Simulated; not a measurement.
**Ga: response to strain**

Aim: deform Ga (equal xx and yy strain of -1 %) and compute stress, forces and field gradients with LAPW, PAW and all-electron datasets made for the crystal.

Method: DFT PBE, scalar-relativistic.

### 1 The system as given

Symmetry: Cmce, No. 64, orthorhombic system. Conventional cell: a = 4.511 Å, b = 7.645 Å, c = 4.517 Å, α = 90.00°, β = 90.00°, γ = 90.00°. Ga (site symmetry m) is surrounded by 7 Ga at 2.44 to 2.79 Å.

As a file:

```cif
data_structure
_symmetry_space_group_name_H-M 'P 1'
_symmetry_Int_Tables_number 1
_cell_length_a 4.4382
_cell_length_b 4.4382
_cell_length_c 4.5167
_cell_angle_alpha 90.000
_cell_angle_beta 90.000
_cell_angle_gamma 118.916
_cell_volume 77.88
loop_
_atom_site_label
_atom_site_type_symbol
_atom_site_fract_x
_atom_site_fract_y
_atom_site_fract_z
_atom_site_occupancy
Ga1 Ga 0.15250 0.84750 0.07850 1
Ga2 Ga 0.65250 0.34750 0.42150 1
Ga3 Ga 0.84750 0.15250 0.92150 1
Ga4 Ga 0.34750 0.65250 0.57850 1
```

Atoms are numbered in the order of the input: Ga1, Ga2, Ga3, Ga4.

### 2 After the deformation

Space group Cmce before, Cmce after.

### 3 All-electron LAPW

Contents of input.yaml:

```yaml
crystal:
  lattice:
    - [2.2327965, -3.784176, 0.0]
    - [2.2327965, 3.784176, 0.0]
    - [0.0, 0.0, 4.5167]
  atoms:
    - { symbol: Ga, position: [0.1525, 0.8475, 0.0785] }
    - { symbol: Ga, position: [0.6525, 0.3475, 0.4215] }
    - { symbol: Ga, position: [0.8475, 0.1525, 0.9215] }
    - { symbol: Ga, position: [0.3475, 0.6525, 0.5785] }
kpoints:
  mp_grid: { grid: [9, 9, 8] }
  band_path:
    path:
      - [0.0, 0.0, 0.0]
      - [-0.5, 0.5, 0.0]
      - [-0.337035342, 0.662964658, 0.0]
      - [0.337035342, 0.337035342, 0.0]
      - [0.0, 0.0, 0.0]
      - [0.0, 0.0, 0.5]
      - [0.337035342, 0.337035342, 0.5]
      - [-0.337035342, 0.662964658, 0.5]
      - [-0.5, 0.5, 0.5]
    npoints: 5
scf:
  occupations: { method: fermi_dirac, width: 0.05 }
hamiltonian:
  xc: pbe
  pseudopotentials: { kind: all_electron, lapw: { basis_error: 0.001 } }
output:
  forces: true
  stress: true
  eigenvalues: true
```

Command:

```
dft run input.yaml --threads 1 --pin off --max-ram 6144MiB --backend cpu --events-out ev --progress --plain --runs-dir out
```

Log:

```text
LAPW: plane waves up to 9.350 Å⁻¹, error target 1.0e-3 eV per atom; small_component_spin mean_spin; Ga in spheres of 1.207 Å, 21 of its electrons in bands, Dirac shells []
Engine: dft
Pseudopotentials: kind: all_electron
Pseudopotential: Ga, LAPW, valence charge 21, Koelling and Harmon's equation, gaussian nucleus
Functional definition: PBE
  parameter kappa = 0.804
  parameter beta = 0.06672455060314922
  exchange = pbe_x(kappa = kappa, mu = beta*pi^2/3)
  correlation = pbe_c(beta = beta)
Crystal: 4 atoms, lattice volume = 76.326 Å³
Basis set: ecut = 333.0703601081553 eV, 1065 PW (Γ), exchange–correlation at level 2
Bands: 51, of which v1, the nominal top of the filled ones, is band 42 counted from 1 (41 counted from 0)
Symmetry: 8 space group operations
Space group: Cmce (ITA 64), of the structure as read, at distance tolerance 4.2e-5 Å
k-points: 125 of 648
Non-local potential: Ga, projectors of the file, none
Initial density: superposition of atomic densities (chi_scale 0.1, normalization cell)
Initial wavefunctions: plane waves of lowest kinetic energy (no species holds an atomic orbital)
Functional: x = pbe(κ = 0.804, μ = 0.2195149727645171), c = pbe(β = 0.06672455060314922)
iter 1 solved again at ethr=2.79e-4 eV; its pass at ethr=1.00e-1 eV (dr2=2.34e-1 eV) is discarded
SCF iter   1: F=—  HF=-211599.442079 eV  |F-HF|=—  |Δ(HF+E_count)|=         —  Δρ=2.06e-2  dr2=2.35e-1  ethr=2.79e-4  ⟨swp⟩=2.9  Hψ=39714  notcnv=0
preconditioner: auto → LDOS  [metal: Δε(μ)=0.025 eV  Ē_g=17.243 eV  σ=0.050 eV  W_gap=0.12  n_scr=20 (ndim 8)  ℏωp=30.6 eV  f_vac=0.020  D(μ)=0.85/eV (n_scr^D=2)  β→1.0]
iter 2 solved again at ethr=2.24e-5 eV; its pass at ethr=2.79e-4 eV (dr2=1.88e-2 eV) is discarded
SCF iter   2: F=—  HF=-211599.604666 eV  |F-HF|=—  |Δ(HF+E_count)|=   1.63e-1  Δρ=3.34e-3  dr2=1.88e-2  ethr=2.24e-5  ⟨swp⟩=2.0  Hψ=32094  notcnv=0
SCF iter   3: F=—  HF=-211599.327603 eV  |F-HF|=—  |Δ(HF+E_count)|=   2.77e-1  Δρ=3.58e-3  dr2=7.35e-3  ethr=2.24e-5  ⟨swp⟩=3.0  Hψ=22184  notcnv=0
SCF iter   4: F=—  HF=-211599.302709 eV  |F-HF|=—  |Δ(HF+E_count)|=   2.49e-2  Δρ=1.14e-3  dr2=7.10e-4  ethr=8.75e-6  ⟨swp⟩=2.0  Hψ=17919  notcnv=0
SCF iter   5: F=—  HF=-211599.302438 eV  |F-HF|=—  |Δ(HF+E_count)|=         —  Δρ=2.07e-4  dr2=3.85e-5  ethr=8.45e-7  ⟨swp⟩=2.1  Hψ=17930  notcnv=0
the basis was enlarged: its passes take 117.4 KiB over the memory plan, 1 of 1 planned eigensolver slots
SCF iter   6: F=—  HF=-211599.302425 eV  |F-HF|=—  |Δ(HF+E_count)|=   1.29e-5  Δρ=4.31e-5  dr2=8.59e-7  ethr=4.58e-8  ⟨swp⟩=3.0  Hψ=18527  notcnv=0
SCF iter   7: F=-211599.302426 eV  HF=-211599.302426 eV  |F-HF|=3.06e-8  |Δ(HF+E_count)|=   1.03e-6  Δρ=7.10e-6  dr2=3.24e-8  ethr=1.02e-9  ⟨swp⟩=3.0  Hψ=18698  notcnv=0
SCF 1 converged in 7 iterations: F = -211599.302426 eV  dr2 = 3.24e-8
NSCF: frozen V_eff on 41 k-points
SCF converged after 7 iterations
Free energy (F): -211599.302426 eV
Harris-Foulkes:  -211599.302426 eV  (|F-HF|=3.06e-8)
Internal energy: -211599.295126 eV  (E = F + TS)
E sigma→0 (E₀):  -211599.298776 eV
Entropy (-TS):   -0.007300 eV (-1.825 meV/atom)
Fermi energy:    11.440856 eV
--- Per-component energies (eV) ---
  E_band       = -3110.537689
  E_kinetic    = 215764.954408
  E_xc         = -8238.951520
  E_electrostatic = -419125.298014  (all electrons and nuclei)
  E_smearing   = -0.007300  (= −TS)
  E_closure    = 0.000000  (closes the sum)
  E_atoms      = -211587.778236  (free atoms, spherical and without spin; not in F)
  Σ components = -211599.302426   (vs F -211599.302426, Δ=0.00e0)
  Basis errors (estimates in eV, not in F): energy 4.1e-4 per atom: plane waves 3.8e-4 (2.2e-4 summed), levels above the bands 7.3e-67, relativity 7.9e-9, radial functions 2.6e-5, core shells 2.7e-10; eigenvalues (radial functions only) 4.9e-7; not estimated: angular momenta, meshes, grids; target (lapw.basis_error) 1.0e-3; muffin-tin radii Ga 1.207 Å
--- Forces (eV/Å), atoms counted from 1 ---
  atom   1  Ga     0.00000000    -0.46638998     0.13612160
  atom   2  Ga     0.00000000    -0.46638998    -0.13612160
  atom   3  Ga    -0.00000000     0.46638998    -0.13612160
  atom   4  Ga    -0.00000000     0.46638998     0.13612160
  max |Σ_I F_I| component: 5.55e-17 eV/Å
--- Stress (GPa, compression-positive) ---
        2.542408       0.000000       0.000000
        0.000000       5.960486       0.000000
        0.000000       0.000000       2.346344
  P = ⅓ Tr σ = 3.6164 GPa (36.164 kbar)
--- Band table (eV; the first three rows and the last of 125) ---
  k-point 0: bands = ["-132.3676", "-132.3666", "-132.3653", "-132.3652", "-83.1133", "-83.1106", "-83.1080", "-83.1079", "-83.1064", "-83.1055", "-83.1031", "-83.1015", "-83.0821", "-83.0806", "-83.0632", "-83.0628", "-3.7366", "-3.7307", "-3.7298", "-3.7060", "-3.6466", "-3.6117", "-3.5656", "-3.5009", "-3.4932", "-3.4644", "-3.4595", "-3.4468", "-3.4391", "-3.4241", "-3.3751", "-3.3219", "-3.2603", "-3.2449", "-3.2355", "-3.1294", "0.2269", "7.0076", "7.6442", "9.8603", "9.9078", "10.5647", "12.3608", "12.4204", "12.5116", "16.6658", "16.8998", "18.2283", "18.2326", "18.7968", "19.3498"]
  k-point 1: bands = ["-132.3675", "-132.3667", "-132.3653", "-132.3652", "-83.1132", "-83.1108", "-83.1078", "-83.1078", "-83.1064", "-83.1054", "-83.1032", "-83.1017", "-83.0820", "-83.0807", "-83.0632", "-83.0628", "-3.7512", "-3.7218", "-3.7118", "-3.7096", "-3.6462", "-3.6101", "-3.5681", "-3.5344", "-3.4860", "-3.4822", "-3.4610", "-3.4319", "-3.4155", "-3.4150", "-3.3900", "-3.3088", "-3.2603", "-3.2447", "-3.2366", "-3.1358", "0.3432", "5.7493", "8.9158", "9.9780", "10.0121", "10.6454", "12.2425", "12.4618", "12.8702", "15.7902", "16.1926", "17.2653", "18.1285", "18.1746", "18.4676"]
  k-point 2: bands = ["-132.3674", "-132.3668", "-132.3653", "-132.3652", "-83.1130", "-83.1112", "-83.1075", "-83.1073", "-83.1065", "-83.1050", "-83.1037", "-83.1023", "-83.0817", "-83.0808", "-83.0631", "-83.0628", "-3.7550", "-3.7176", "-3.7002", "-3.6990", "-3.6441", "-3.6164", "-3.5685", "-3.5550", "-3.5190", "-3.5110", "-3.4315", "-3.4210", "-3.4173", "-3.4152", "-3.3602", "-3.2864", "-3.2596", "-3.2458", "-3.2400", "-3.1548", "0.6923", "4.3466", "10.2546", "10.3241", "10.3241", "10.8668", "12.2493", "12.4941", "13.2752", "15.0492", "15.2122", "15.8936", "17.0715", "17.1849", "17.2398"]
  k-point 124: bands = ["-132.3668", "-132.3668", "-132.3655", "-132.3655", "-83.1130", "-83.1130", "-83.1061", "-83.1061", "-83.1059", "-83.1059", "-83.1032", "-83.1032", "-83.0808", "-83.0808", "-83.0635", "-83.0635", "-3.7688", "-3.7688", "-3.6995", "-3.6995", "-3.6669", "-3.6669", "-3.5988", "-3.5988", "-3.4765", "-3.4765", "-3.4071", "-3.4071", "-3.3597", "-3.3597", "-3.3372", "-3.3372", "-3.2424", "-3.2424", "-3.1930", "-3.1930", "3.7505", "3.7505", "5.9937", "5.9937", "10.1945", "10.1945", "10.6278", "10.6278", "17.8165", "17.8165", "19.5536", "19.5536", "20.0731", "20.0731", "22.3707"]
```

Wall time 2.8 min (1 thread of Arm Neoverse V1, shared host); peak memory 0.97 GiB.

In short: pressure 3.62 GPa; no gap; largest force 0.486 eV/Å.

### 4 PAW with frozen cores

Contents of input.yaml:

```yaml
crystal:
  lattice:
    - [2.2327965, -3.784176, 0.0]
    - [2.2327965, 3.784176, 0.0]
    - [0.0, 0.0, 4.5167]
  atoms:
    - { symbol: Ga, position: [0.1525, 0.8475, 0.0785] }
    - { symbol: Ga, position: [0.6525, 0.3475, 0.4215] }
    - { symbol: Ga, position: [0.8475, 0.1525, 0.9215] }
    - { symbol: Ga, position: [0.3475, 0.6525, 0.5785] }
kpoints:
  mp_grid: { grid: [9, 9, 8] }
scf:
  occupations: { method: fermi_dirac, width: 0.05 }
hamiltonian:
  xc: pbe
  pseudopotentials: { kind: paw }
output:
  forces: true
  stress: true
  eigenvalues: true
  efg: { contact_densities: true }
```

Command:

```
dft run input.yaml --threads 1 --pin off --max-ram 6144MiB --backend cpu --events-out ev --progress --plain --runs-dir out
```

Log:

```text
Engine: dft
Pseudopotentials: kind: paw
Pseudopotential: Ga, paw, valence charge 13, recommended cutoff 420 eV (normal)
Functional definition: PBE
  parameter kappa = 0.804
  parameter beta = 0.06672455060314922
  exchange = pbe_x(kappa = kappa, mu = beta*pi^2/3)
  correlation = pbe_c(beta = beta)
Crystal: 4 atoms, lattice volume = 76.326 Å³
Basis set: ecut = 420 eV, 1509 PW (Γ), exchange–correlation on 60×60×64 points (8 copies of the dense FFT grid, shifted against one another)
Bands: 32, of which v1, the nominal top of the filled ones, is band 26 counted from 1 (25 counted from 0)
Symmetry: 8 space group operations
Space group: Cmce (ITA 64), of the structure as read, at distance tolerance 4.2e-5 Å
k-points: 125 of 648
Non-local potential: Ga, projectors of the file, l = 0: 2, l = 1: 2, l = 2: 3, l = 3: 1
PAW form: soft (Blöchl's): semilocal exchange-correlation on the pseudo side does not see the compensation charge
PAW one-centre angular grid: Ga, 590 points (default); XC on 64 Gauss nodes
Initial density: superposition of atomic densities (neutral atoms: chi_scale 0, normalization atom), corrected by the library's trained network
Initial wavefunctions: pseudopotential atomic-orbital guess
Functional: x = pbe(κ = 0.804, μ = 0.2195149727645171), c = pbe(β = 0.06672455060314922)
SCF iter   1: F=—  HF=-15131.998846 eV  |F-HF|=—  |Δ(HF+E_count)|=         —  Δρ=1.55e-3  dr2=2.21e-3  ethr=1.77e-3  ⟨swp⟩=6.0  Hψ=15616  notcnv=0  defer=6
preconditioner: auto → Kerker (q_TF=auto, 2.559 Å⁻¹)  [metal: Δε(μ)=0.027 eV  Ē_g=16.229 eV  σ=0.050 eV  W_gap=0.13  n_scr=20 (ndim 8)  ℏωp=30.6 eV  f_vac=0.004  D(μ)=0.86/eV (n_scr^D=2)]
SCF iter   2: F=—  HF=-15131.996320 eV  |F-HF|=—  |Δ(HF+E_count)|=   2.53e-3  Δρ=9.55e-4  dr2=1.03e-3  ethr=4.24e-6  ⟨swp⟩=2.0  Hψ=7619  notcnv=0  defer=11
SCF iter   3: F=—  HF=-15131.996104 eV  |F-HF|=—  |Δ(HF+E_count)|=   2.15e-4  Δρ=5.36e-4  dr2=4.24e-4  ethr=1.99e-6  ⟨swp⟩=2.0  Hψ=6437  notcnv=0  defer=11
SCF iter   4: F=—  HF=-15131.996070 eV  |F-HF|=—  |Δ(HF+E_count)|=   3.43e-5  Δρ=2.62e-4  dr2=4.02e-5  ethr=8.15e-7  ⟨swp⟩=3.0  Hψ=7206  notcnv=0  defer=11
SCF iter   5: F=—  HF=-15131.996043 eV  |F-HF|=—  |Δ(HF+E_count)|=   2.71e-5  Δρ=6.34e-5  dr2=4.29e-6  ethr=7.73e-8  ⟨swp⟩=2.0  Hψ=7144  notcnv=0  defer=11
SCF iter   6: F=—  HF=-15131.996044 eV  |F-HF|=—  |Δ(HF+E_count)|=   1.06e-6  Δρ=1.85e-5  dr2=2.61e-7  ethr=8.26e-9  ⟨swp⟩=3.0  Hψ=7231  notcnv=0  defer=11
SCF iter   7: F=-15131.996044 eV  HF=-15131.996044 eV  |F-HF|=1.46e-8  |Δ(HF+E_count)|=   8.00e-8  Δρ=6.80e-6  dr2=3.00e-8  ethr=1.92e-10  ⟨swp⟩=6.9  Hψ=17372  notcnv=0
SCF 1 converged in 7 iterations: F = -15131.996044 eV  dr2 = 3.00e-8
SCF converged after 7 iterations
Free energy (F): -15131.996044 eV
Harris-Foulkes:  -15131.996044 eV  (|F-HF|=1.46e-8)
Internal energy: -15131.988728 eV  (E = F + TS)
E sigma→0 (E₀):  -15131.992386 eV
Entropy (-TS):   -0.007316 eV (-1.829 meV/atom)
Fermi energy:    9.408069 eV
--- Per-component energies (eV) ---
  E_band       = -163.171340
  E_kinetic    = 462.557687
  E_local      = -7507.615700  (includes V_loc(G=0)·N_el)
  E_nonlocal   = 1690.544208
  E_hartree    = 3526.578843
  E_xc         = -278.231072
  E_vxc        = -234.000561  (∫ρ·V_xc dr)
  E_paw        = -7945.301182  (= ΣΔE_a)
  E_vpaw       = -1627.830687  (= ΣTr[D̂ρ^β])
  E_aug_tail   = -0.000434  (compensation charges beyond the density's cutoff)
  E_ewald      = -5080.521076
  E_smearing   = -0.007316  (= −TS)
  E_closure    = 0.000000  (closes the sum)
  Σ components = -15131.996044   (vs F -15131.996044, Δ=0.00e0)
--- Forces (eV/Å), atoms counted from 1 ---
  atom   1  Ga    -0.00000000    -0.46805667     0.13661389
  atom   2  Ga    -0.00000000    -0.46805667    -0.13661389
  atom   3  Ga     0.00000000     0.46805667    -0.13661389
  atom   4  Ga     0.00000000     0.46805667     0.13661389
  max |Σ_I F_I| component: 5.55e-17 eV/Å
--- Stress (GPa, compression-positive) ---
        2.516472       0.000000       0.000000
        0.000000       5.952686       0.000000
        0.000000       0.000000       2.317070
  P = ⅓ Tr σ = 3.5954 GPa (35.954 kbar)
--- PAW observables at the nuclei: V_zz in 10²¹ V/m², potentials from the cell's mean, atoms counted from 1 ---
  atom   1  Ga V_zz =    -5.557078   η = 0.0910   by run symmetry: allowed
            electrostatic potential = -4132.663157 V   contact ρ = 187431.386971 e/Å³
  atom   2  Ga V_zz =    -5.557078   η = 0.0910   by run symmetry: allowed
            electrostatic potential = -4132.663157 V   contact ρ = 187431.386971 e/Å³
  atom   3  Ga V_zz =    -5.557078   η = 0.0910   by run symmetry: allowed
            electrostatic potential = -4132.663157 V   contact ρ = 187431.386971 e/Å³
  atom   4  Ga V_zz =    -5.557078   η = 0.0910   by run symmetry: allowed
            electrostatic potential = -4132.663157 V   contact ρ = 187431.386971 e/Å³
--- Band table (eV; the first three rows and the last of 125) ---
  k-point 0: bands = ["-5.7724", "-5.7665", "-5.7660", "-5.7418", "-5.6839", "-5.6492", "-5.6022", "-5.5383", "-5.5300", "-5.5016", "-5.4955", "-5.4830", "-5.4747", "-5.4598", "-5.4118", "-5.3592", "-5.2966", "-5.2808", "-5.2731", "-5.1651", "-1.8055", "4.9747", "5.6107", "7.8276", "7.8728", "8.5333", "10.3292", "10.3881", "10.4781", "14.6295", "14.8648", "16.1931"]
  k-point 1: bands = ["-5.7868", "-5.7585", "-5.7474", "-5.7454", "-5.6835", "-5.6475", "-5.6046", "-5.5717", "-5.5228", "-5.5184", "-5.4980", "-5.4680", "-5.4511", "-5.4511", "-5.4269", "-5.3458", "-5.2966", "-5.2806", "-5.2742", "-5.1714", "-1.6892", "3.7160", "6.8828", "7.9453", "7.9771", "8.6140", "10.2100", "10.4294", "10.8374", "13.7548", "14.1586", "15.2307"]
  k-point 2: bands = ["-5.7906", "-5.7533", "-5.7362", "-5.7356", "-5.6813", "-5.6535", "-5.6058", "-5.5913", "-5.5555", "-5.5478", "-5.4683", "-5.4580", "-5.4534", "-5.4514", "-5.3961", "-5.3232", "-5.2961", "-5.2819", "-5.2774", "-5.1905", "-1.3403", "2.3132", "8.2222", "8.2891", "8.2915", "8.8356", "10.2159", "10.4616", "11.2419", "13.0148", "13.1793", "13.8597"]
  k-point 124: bands = ["-5.8043", "-5.8043", "-5.7358", "-5.7358", "-5.7031", "-5.7031", "-5.6363", "-5.6363", "-5.5129", "-5.5129", "-5.4444", "-5.4444", "-5.3965", "-5.3965", "-5.3734", "-5.3734", "-5.2790", "-5.2790", "-5.2287", "-5.2287", "1.7169", "1.7169", "3.9612", "3.9612", "8.1620", "8.1620", "8.5946", "8.5946", "15.7801", "15.7801", "17.5179", "17.5179"]
```

Run time: 20 s. Hardware: 1 thread of Arm Neoverse V1, shared host; peak memory 0.5 GiB.

Read from it: pressure 3.60 GPa; no gap; largest force 0.488 eV/Å; Vzz Ga1 -5.56 (η = 0.09) (10²¹ V/m²).

[end of part 1 of 2]
